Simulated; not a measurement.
# WH+ (quintet): wave-function methods side by side, def2-TZVPP

How much of the correlation energy of WH+ (quintet) does each wave-function method recover here?

Method: def2-TZVPP, core rule «outside noble gas», up to 4 orbitals frozen; program: unnamed code, Gaussian basis.

Plan: UHF; CCSD(T) on ROHF; CCSD(T) on UHF; CCSDT(Q) on ROHF; CCSDT(Q) on UHF; Full CI.

8 further runs of the same task are left out: 3 for a known fault of the program, 2 that didn't finish, 3 set aside as unsound or not needed. Runs told in other sessions of the task aren't counted.

## (1) The geometry

The geometry is a PBE0/def2-TZVP stationary point (not a proven minimum). No spin-orbit coupling is included. Elements past krypton take def2 core potentials.

2 atoms, charge 1, spin multiplicity 5.

Atoms are counted from 1 here; the program's logs count them from 0.

Bond lengths: W1–H2 1.690 Å.

In the tables R marks a restricted open-shell determinant and U an unrestricted one; energies count from the table's Hartree-Fock row.

## (2) UHF

File in.yaml:

```yaml
crystal:
  periodic: [false, false, false]
  atoms:
    - {symbol: W, position_ang: [0.000000, 0.000000, 0.000000]}
    - {symbol: H, position_ang: [0.000000, 0.000000, 1.689800]}
basis:
  gaussian: {orbitals: def2-TZVPP}
total_charge: 1
magnetization: {spin_polarized: true, initial_magnetization: 4}
hamiltonian: {xc: hf}
output: {orbitals: {seedname: orbitals}}
```

Command:

```sh
$ dft run in.yaml --threads 1 --pin off --events-out ev --progress --plain --max-ram 2624MiB --backend cpu
```

The program printed:

```text
Functional definition: HF
  name "HF"
  cite "Fock, Z. Phys. 61, 126 (1930) doi:10.1007/BF01340294"
  parent pbe
  exchange = exact_x
  correlation = 0
581 factors; their error is unknown
mean field evaluation 1: about -1812.5169 eV, gradient 1.4e1 eV
mean field evaluation 2: about -1813.3253 eV, gradient 5.0e0 eV
mean field evaluation 4: about -1813.5206 eV, gradient 9.5e-1 eV
mean field evaluation 8: about -1813.5653 eV, gradient 1.3e-1 eV
mean field evaluation 16: about -1812.5585 eV, gradient 1.4e1 eV
mean field evaluation 32: about -1813.6537 eV, gradient 5.2e-2 eV
mean field evaluation 64: about -1813.5431 eV, gradient 5.3e0 eV
mean field evaluation 96: about -1813.6321 eV, gradient 8.3e-2 eV
mean field evaluation 128: about -1813.5243 eV, gradient 1.1e-1 eV
mean field evaluation 160: about -1813.5099 eV, gradient 1.3e-1 eV
mean field evaluation 192: about -1813.3253 eV, gradient 5.0e0 eV
mean field evaluation 224: about -1811.5423 eV, gradient 9.7e0 eV
mean field -1813.65372174 eV, -66.6505449355 hartree, gradient 4.4e-6 eV, S^2 6.053078; 7 other end points of the search recorded, 0 dependent functions left out
reference -1813.65372174 eV, -66.6505449355 hartree; 9, 5 occupied and 61, 65 virtual orbitals, 581 factors
Total energy: -1813.65372174 eV, -66.6505449355 hartree
```

It took 1.8 s on 1 thread of AMD EPYC 7R13, shared host.

From the report: ⟨S²⟩ of the determinant 6.053 (pure quintet: 6.00).

## (3) CCSD(T) on ROHF

File in.yaml:

```yaml
crystal:
  periodic: [false, false, false]
  atoms:
    - {symbol: W, position_ang: [0.000000, 0.000000, 0.000000]}
    - {symbol: H, position_ang: [0.000000, 0.000000, 1.689800]}
basis:
  gaussian: {orbitals: def2-TZVPP}
total_charge: 1
magnetization: {spin_polarized: false, initial_magnetization: 4}
correlation: {method: ccsd_t, electrons: outside_noble_gas}
output: {forces: true}
```

The command is unchanged.

The program printed:

```text
Functional definition: HF
  name "HF"
  cite "Fock, Z. Phys. 61, 126 (1930) doi:10.1007/BF01340294"
  parent pbe
  exchange = exact_x
  correlation = 0
441 factors; integrals over basis functions are off by at most 1.3e-3 eV
mean field evaluation 1: about -1812.4049 eV, gradient 1.5e1 eV
mean field evaluation 2: about -1812.4052 eV, gradient 1.5e1 eV
mean field evaluation 4: about -1813.2973 eV, gradient 1.6e0 eV
mean field evaluation 8: about -1813.3188 eV, gradient 1.3e-1 eV
mean field evaluation 16: about -1813.3191 eV, gradient 2.3e-6 eV
mean field evaluation 32: about -1813.3838 eV, gradient 4.0e0 eV
mean field evaluation 64: about -1813.4168 eV, gradient 8.5e-1 eV
mean field evaluation 96: about -1813.3207 eV, gradient 8.4e-1 eV
mean field evaluation 128: about -1813.3191 eV, gradient 1.2e-3 eV
mean field evaluation 160: about -1813.3191 eV, gradient 3.8e-5 eV
mean field evaluation 192: about -1813.3191 eV, gradient 2.1e-2 eV
mean field evaluation 224: about -1813.3195 eV, gradient 1.4e-6 eV
mean field evaluation 256: about -1813.3195 eV, gradient 2.8e-4 eV
mean field evaluation 288: about -1813.4057 eV, gradient 1.6e0 eV
mean field evaluation 320: about -1813.4045 eV, gradient 2.1e0 eV
mean field evaluation 352: about -1813.3127 eV, gradient 6.7e-1 eV
mean field evaluation 384: about -1813.3194 eV, gradient 8.3e-3 eV
mean field evaluation 416: about -1813.3195 eV, gradient 6.3e-4 eV
mean field evaluation 448: about -1813.4187 eV, gradient 7.0e-4 eV
mean field evaluation 480: about -1813.3195 eV, gradient 7.5e-3 eV
mean field evaluation 512: about -1813.3128 eV, gradient 5.1e-2 eV
mean field evaluation 544: about -1810.0165 eV, gradient 3.2e-3 eV
mean field evaluation 576: about -1810.4421 eV, gradient 7.4e0 eV
mean field evaluation 608: about -1810.3604 eV, gradient 1.5e-1 eV
mean field evaluation 640: about -1810.3349 eV, gradient 3.9e0 eV
mean field evaluation 672: about -1813.4183 eV, gradient 3.2e-1 eV
mean field evaluation 704: about -1813.2924 eV, gradient 5.8e-4 eV
mean field evaluation 736: about -1810.1051 eV, gradient 2.3e0 eV
mean field evaluation 768: about -1810.0135 eV, gradient 5.1e-1 eV
mean field evaluation 800: about -1813.4187 eV, gradient 1.6e-3 eV
mean field evaluation 832: about -1810.4482 eV, gradient 3.6e-2 eV
mean field evaluation 864: about -1810.0165 eV, gradient 5.9e-3 eV
mean field evaluation 896: about -1810.2692 eV, gradient 2.2e0 eV
mean field evaluation 928: about -1809.2818 eV, gradient 8.9e-1 eV
mean field evaluation 960: about -1813.1998 eV, gradient 6.9e0 eV
mean field evaluation 992: about -1813.4186 eV, gradient 9.5e-2 eV
mean field evaluation 1024: about -1813.2994 eV, gradient 8.6e-2 eV
mean field evaluation 1056: about -1810.4482 eV, gradient 5.3e-4 eV
mean field evaluation 1088: about -1810.0165 eV, gradient 8.8e-3 eV
mean field evaluation 1120: about -1811.5171 eV, gradient 9.0e0 eV
mean field evaluation 1152: about -1810.1594 eV, gradient 3.7e0 eV
mean field evaluation 1184: about -1809.0590 eV, gradient 1.3e0 eV
mean field evaluation 1216: about -1813.4187 eV, gradient 7.6e-3 eV
mean field evaluation 1248: about -1812.0696 eV, gradient 1.1e1 eV
mean field evaluation 1280: about -1808.7919 eV, gradient 1.4e0 eV
mean field -1813.41870567 eV, -66.6419082539 hartree, gradient 1.3e-6 eV, S^2 6.000000; 29 other end points of the search recorded, 0 dependent functions left out
mean field evaluation 1312: about -1813.5887 eV, gradient 5.8e-1 eV
mean field evaluation 1344: about -1813.6427 eV, gradient 1.7e0 eV
mean field evaluation 1376: about -1813.6334 eV, gradient 2.3e0 eV
mean field evaluation 1408: about -1813.4184 eV, gradient 8.3e0 eV
mean field evaluation 1440: about -1813.6060 eV, gradient 3.0e-1 eV
determinant -1813.41870567 eV, -66.6419082539 hartree, with singles and doubles -1816.23677184 eV, -66.7454702756 hartree
determinant -1813.31945241 eV, -66.6382607640 hartree, with singles and doubles -1816.18831547 eV, -66.7436895368 hartree
determinant -1813.31908578 eV, -66.6382472907 hartree, with singles and doubles -1816.18891148 eV, -66.7437114399 hartree
determinant -1813.29239881 eV, -66.6372665626 hartree, with singles and doubles -1816.11958703 eV, -66.7411638135 hartree
determinant -1810.44821539 eV, -66.5327447496 hartree, with singles and doubles -1812.89367509 eV, -66.6226137361 hartree
determinant -1810.36193808 eV, -66.5295741170 hartree, with singles and doubles -1812.81717866 eV, -66.6198025442 hartree
determinant -1810.14482833 eV, -66.5215954811 hartree, with singles and doubles -1812.65574655 eV, -66.6138700236 hartree
determinant -1810.01652305 eV, -66.5168803489 hartree, with singles and doubles -1812.45780397 eV, -66.6065957679 hartree
determinant -1813.41870567 eV, -66.6419082539 hartree, with singles and doubles -1816.18891185 eV, -66.7437114535 hartree
determinant -1813.31945241 eV, -66.6382607640 hartree, with singles and doubles -1816.14313716 eV, -66.7420292647 hartree
determinant -1813.31908578 eV, -66.6382472907 hartree, with singles and doubles -1816.14422558 eV, -66.7420692634 hartree
determinant -1813.29239881 eV, -66.6372665626 hartree, with singles and doubles -1816.07370468 eV, -66.7394776682 hartree
mean field evaluation 1472: about -1813.3578 eV, gradient 2.7e0 eV
4 core orbitals not correlated: weight in the atoms' cores, before any rotation towards them, 0.999 or more for the frozen orbitals, at most 0.000 for the correlated occupied ones
reference -1813.41870567 eV, -66.6419082539 hartree; 5, 1 occupied and 61, 65 virtual orbitals, 441 factors
second order -2.33700100 eV of doubles, -0.02763948 eV of singles
cycle   1  -2.77020647 eV  change   -2.8e-7 eV  update   3.3e-6
cycle   2  -2.77020687 eV  change   -4.1e-7 eV  update   2.6e-6
cycle   3  -2.77020678 eV  change    9.0e-8 eV  update   1.8e-6
cycle   4  -2.77020683 eV  change   -5.2e-8 eV  update   1.7e-6
cycle   5  -2.77020673 eV  change    1.0e-7 eV  update   1.6e-6
cycle   6  -2.77020675 eV  change   -2.2e-8 eV  update   1.6e-6
cycle   7  -2.77020675 eV  change   -1.4e-9 eV  update   1.5e-6
cycle   8  -2.77020695 eV  change   -1.9e-7 eV  update   1.3e-6
cycle   9  -2.77020715 eV  change   -2.0e-7 eV  update   8.6e-7
cycle  10  -2.77020702 eV  change    1.3e-7 eV  update   4.4e-7
cycle  11  -2.77020684 eV  change    1.8e-7 eV  update   2.0e-7
cycle  12  -2.77020675 eV  change    8.5e-8 eV  update   8.0e-8
cycle  13  -2.77020672 eV  change    3.5e-8 eV  update   3.7e-8
cycle  14  -2.77020673 eV  change   -6.8e-9 eV  update   2.5e-8
perturbative correction -0.07895854 eV, -0.0029016727 hartree
the calculation of the forces begins
Total energy: -1816.26787093 eV, -66.7466131461 hartree
Atom 0 at     0.000000     0.000000     0.000000 Å, force    -0.000000    -0.000000    -0.269207 eV/Å
Atom 1 at     0.000000     0.000000     1.689800 Å, force    -0.000000    -0.000000     0.269206 eV/Å
Dipole moment:     0.000000    -0.000000    -0.390581 e Å
```

Wall time 21 s (1 thread of AMD EPYC 7R13, shared host); peak memory 0.35 GiB.

From the report: correlation -2.8492 eV; T1 0.030; largest double amplitude 0.04.

## (4) CCSD(T) on UHF

Changes to in.yaml since step 3:

```diff
@@ -8,3 +8,3 @@
 total_charge: 1
-magnetization: {spin_polarized: false, initial_magnetization: 4}
+magnetization: {spin_polarized: true, initial_magnetization: 4}
 correlation: {method: ccsd_t, electrons: outside_noble_gas}
```

The command is unchanged.

The program printed:

```text
Functional definition: HF
  name "HF"
  cite "Fock, Z. Phys. 61, 126 (1930) doi:10.1007/BF01340294"
  parent pbe
  exchange = exact_x
  correlation = 0
441 factors; integrals over basis functions are off by at most 1.3e-3 eV
mean field evaluation 1: about -1812.5567 eV, gradient 1.4e1 eV
mean field evaluation 2: about -1812.5582 eV, gradient 1.4e1 eV
mean field evaluation 4: about -1813.5097 eV, gradient 1.8e0 eV
mean field evaluation 8: about -1813.6024 eV, gradient 3.0e-1 eV
mean field evaluation 16: about -1813.6088 eV, gradient 8.2e-1 eV
mean field evaluation 32: about -1813.6537 eV, gradient 9.7e-2 eV
mean field evaluation 64: about -1813.5574 eV, gradient 9.5e-1 eV
mean field evaluation 96: about -1813.6537 eV, gradient 1.5e-2 eV
mean field evaluation 128: about -1812.7445 eV, gradient 1.1e1 eV
mean field evaluation 160: about -1813.6065 eV, gradient 9.2e-3 eV
mean field evaluation 192: about -1813.6194 eV, gradient 8.4e-2 eV
mean field evaluation 224: about -1813.6535 eV, gradient 8.5e-3 eV
mean field evaluation 256: about -1813.6521 eV, gradient 5.2e-2 eV
mean field evaluation 288: about -1813.6537 eV, gradient 2.3e-2 eV
mean field evaluation 320: about -1813.5688 eV, gradient 2.7e-1 eV
mean field evaluation 352: about -1813.5997 eV, gradient 6.1e-2 eV
mean field evaluation 384: about -1813.6022 eV, gradient 4.3e-1 eV
mean field evaluation 416: about -1813.1306 eV, gradient 3.6e0 eV
mean field evaluation 448: about -1810.4715 eV, gradient 9.7e0 eV
mean field evaluation 480: about -1810.8955 eV, gradient 3.5e0 eV
mean field evaluation 512: about -1810.0661 eV, gradient 3.9e0 eV
mean field evaluation 544: about -1810.5301 eV, gradient 2.8e-4 eV
mean field evaluation 576: about -1810.3090 eV, gradient 1.6e-1 eV
mean field evaluation 608: about -1810.5301 eV, gradient 6.2e-3 eV
mean field evaluation 640: about -1813.6537 eV, gradient 1.3e-3 eV
mean field evaluation 672: about -1813.5047 eV, gradient 4.1e-4 eV
mean field evaluation 704: about -1810.3120 eV, gradient 1.3e-2 eV
mean field evaluation 736: about -1809.8426 eV, gradient 1.1e-2 eV
mean field evaluation 768: about -1810.4452 eV, gradient 5.7e-1 eV
mean field evaluation 800: about -1809.6893 eV, gradient 4.0e-1 eV
mean field evaluation 832: about -1809.6937 eV, gradient 3.5e-4 eV
mean field evaluation 864: about -1813.6357 eV, gradient 1.1e0 eV
mean field evaluation 896: about -1813.5045 eV, gradient 7.7e-2 eV
mean field evaluation 928: about -1810.5326 eV, gradient 2.2e0 eV
mean field evaluation 960: about -1810.1792 eV, gradient 7.1e-3 eV
mean field evaluation 992: about -1810.4085 eV, gradient 1.5e0 eV
mean field evaluation 1024: about -1813.5042 eV, gradient 1.4e0 eV
mean field evaluation 1056: about -1810.5996 eV, gradient 6.3e-1 eV
mean field evaluation 1088: about -1810.1793 eV, gradient 2.8e-4 eV
mean field evaluation 1120: about -1813.5022 eV, gradient 1.2e-1 eV
mean field -1813.65374772 eV, -66.6505458902 hartree, gradient 6.0e-10 eV, S^2 6.053077; 25 other end points of the search recorded, 0 dependent functions left out
determinant -1813.65374772 eV, -66.6505458902 hartree, with singles and doubles -1816.33821263 eV, -66.7491981560 hartree
determinant -1813.60651381 eV, -66.6488100759 hartree, with singles and doubles -1816.29872927 eV, -66.7477471693 hartree
determinant -1813.50470045 eV, -66.6450685040 hartree, with singles and doubles -1816.21704358 eV, -66.7447452753 hartree
determinant -1811.18267354 eV, -66.5597355888 hartree, with singles and doubles -1813.21464902 eV, -66.6344093106 hartree
determinant -1810.60884150 eV, -66.5386476503 hartree, with singles and doubles -1813.00699530 eV, -66.6267781769 hartree
determinant -1810.53011606 eV, -66.5357545437 hartree, with singles and doubles -1812.93995302 eV, -66.6243144185 hartree
determinant -1810.31198575 eV, -66.5277384027 hartree, with singles and doubles -1812.78044101 eV, -66.6184524603 hartree
determinant -1810.17925033 eV, -66.5228604662 hartree, with singles and doubles -1812.58876055 eV, -66.6114083336 hartree
determinant -1813.65374772 eV, -66.6505458902 hartree, with singles and doubles -1816.30570393 eV, -66.7480034832 hartree
determinant -1813.60651381 eV, -66.6488100759 hartree, with singles and doubles -1816.27448198 eV, -66.7468560976 hartree
determinant -1813.50470045 eV, -66.6450685040 hartree, with singles and doubles -1816.18721310 eV, -66.7436490256 hartree
4 core orbitals not correlated: weight in the atoms' cores, before any rotation towards them, 0.999 or more for the frozen orbitals, at most 0.000 for the correlated occupied ones
reference -1813.65374772 eV, -66.6505458902 hartree; 5, 1 occupied and 61, 65 virtual orbitals, 441 factors
second order -2.24316163 eV of doubles, -0.00000000 eV of singles
cycle   1  -2.65195695 eV  change   -7.4e-7 eV  update   2.4e-6
cycle   2  -2.65195843 eV  change   -1.5e-6 eV  update   1.7e-6
cycle   3  -2.65195838 eV  change    5.6e-8 eV  update   5.8e-7
cycle   4  -2.65195849 eV  change   -1.1e-7 eV  update   2.9e-7
cycle   5  -2.65195857 eV  change   -8.2e-8 eV  update   1.2e-7
cycle   6  -2.65195861 eV  change   -3.8e-8 eV  update   5.5e-8
cycle   7  -2.65195861 eV  change  -5.8e-10 eV  update   3.0e-8
cycle   8  -2.65195862 eV  change   -1.2e-8 eV  update   1.9e-8
cycle   9  -2.65195862 eV  change   -5.9e-9 eV  update   1.3e-8
cycle  10  -2.65195862 eV  change    1.0e-9 eV  update   1.0e-8
cycle  11  -2.65195862 eV  change   7.3e-11 eV  update   7.7e-9
cycle  12  -2.65195862 eV  change  -6.0e-10 eV  update   6.2e-9
cycle  13  -2.65195862 eV  change  -7.4e-10 eV  update   6.7e-9
cycle   1  -2.65195866 eV  update   5.6e-8
cycle   2  -2.65195867 eV  change   -1.4e-8 eV  update   2.3e-8
cycle   3  -2.65195868 eV  change   -2.9e-9 eV  update   1.0e-8
cycle   4  -2.65195868 eV  change   -2.8e-9 eV  update   5.4e-9
cycle   5  -2.65195868 eV  change   4.1e-10 eV  update   2.4e-9
perturbative correction -0.07653311 eV, -0.0028125398 hartree
the calculation of the forces begins
Total energy: -1816.38223951 eV, -66.7508161138 hartree
Atom 0 at     0.000000     0.000000     0.000000 Å, force     0.000000     0.000000    -0.256966 eV/Å
Atom 1 at     0.000000     0.000000     1.689800 Å, force     0.000000    -0.000000     0.256966 eV/Å
Dipole moment:     0.000000    -0.000000    -0.392848 e Å
```

Run time: 21 s. Hardware: 1 thread of AMD EPYC 7R13, shared host; peak memory 0.45 GiB.

From the report: ⟨S²⟩ of the determinant 6.053 (pure quintet: 6.00); correlation -2.7285 eV; T1 0.027; largest double amplitude 0.04.

(Continued in part 2 of 2.)
